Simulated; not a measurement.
Crystal: MoPd.

```
Pd Mo
1.0
     1.38767    0.80117    4.64477
    -1.38767    0.80117    4.64477
     0.00000   -1.60234    4.64477
Pd Mo
1 1
Direct
  0.50000 0.50000 0.50000
  0.00000 0.00000 0.00000
```

The cell comes from a database or a generator and needn't be the stable form of this composition.

```yaml
Program: an electronic-structure code
Task: single point
Functional: PBE
Potentials_or_basis: built-in PAW
Cutoff: "420 eV (not typed: the program's choice for these potentials)"
k_mesh: 11 × 11 × 11
Occupations: fermi-dirac, width 0.05 eV
Spin: no spin polarisation
```

On this cell: pressure -1.4 GPa; largest force under 0.003 eV/Å; band gap on the k mesh none (metal or under the smearing width).

The same run follows on a disturbed copy (atoms moved at random, drawn with an rms of 0.05 Å):

```
Pd Mo
1.0
     1.38767    0.80117    4.64477
    -1.38767    0.80117    4.64477
     0.00000   -1.60234    4.64477
Pd Mo
1 1
Direct
  0.47339 0.51925 0.50220
  0.98052 0.03399 0.98878
```

Task: What changes?

Result: The energy (extrapolated to zero smearing) moves by +3.1 meV/atom; pressure -1.2 GPa; largest force 0.260 eV/Å; band gap on the k mesh none (metal or under the smearing width).

Forces in eV/Å, atoms in the order of the input:
```
Pd  -0.015  0.056  0.254
Mo   0.015 -0.056 -0.254
```

Stress tensor (GPa, compression positive):
```
-1.30  0.02 -0.02
 0.02 -1.11  0.17
-0.02  0.17 -1.26
```

Of two timed runs behind this (PBE single point; inputs of 2 atoms), the shorter took 2.7 s of wall time and the longer 22 s, on 2 threads of Arm Neoverse V2. Launch command: `dft run input.yaml --threads 2 --pin off --max-ram 5120MiB --backend cpu --events-out ev --progress --plain --runs-dir out`. The hosts were shared, so the times are rough. The program was a development build.
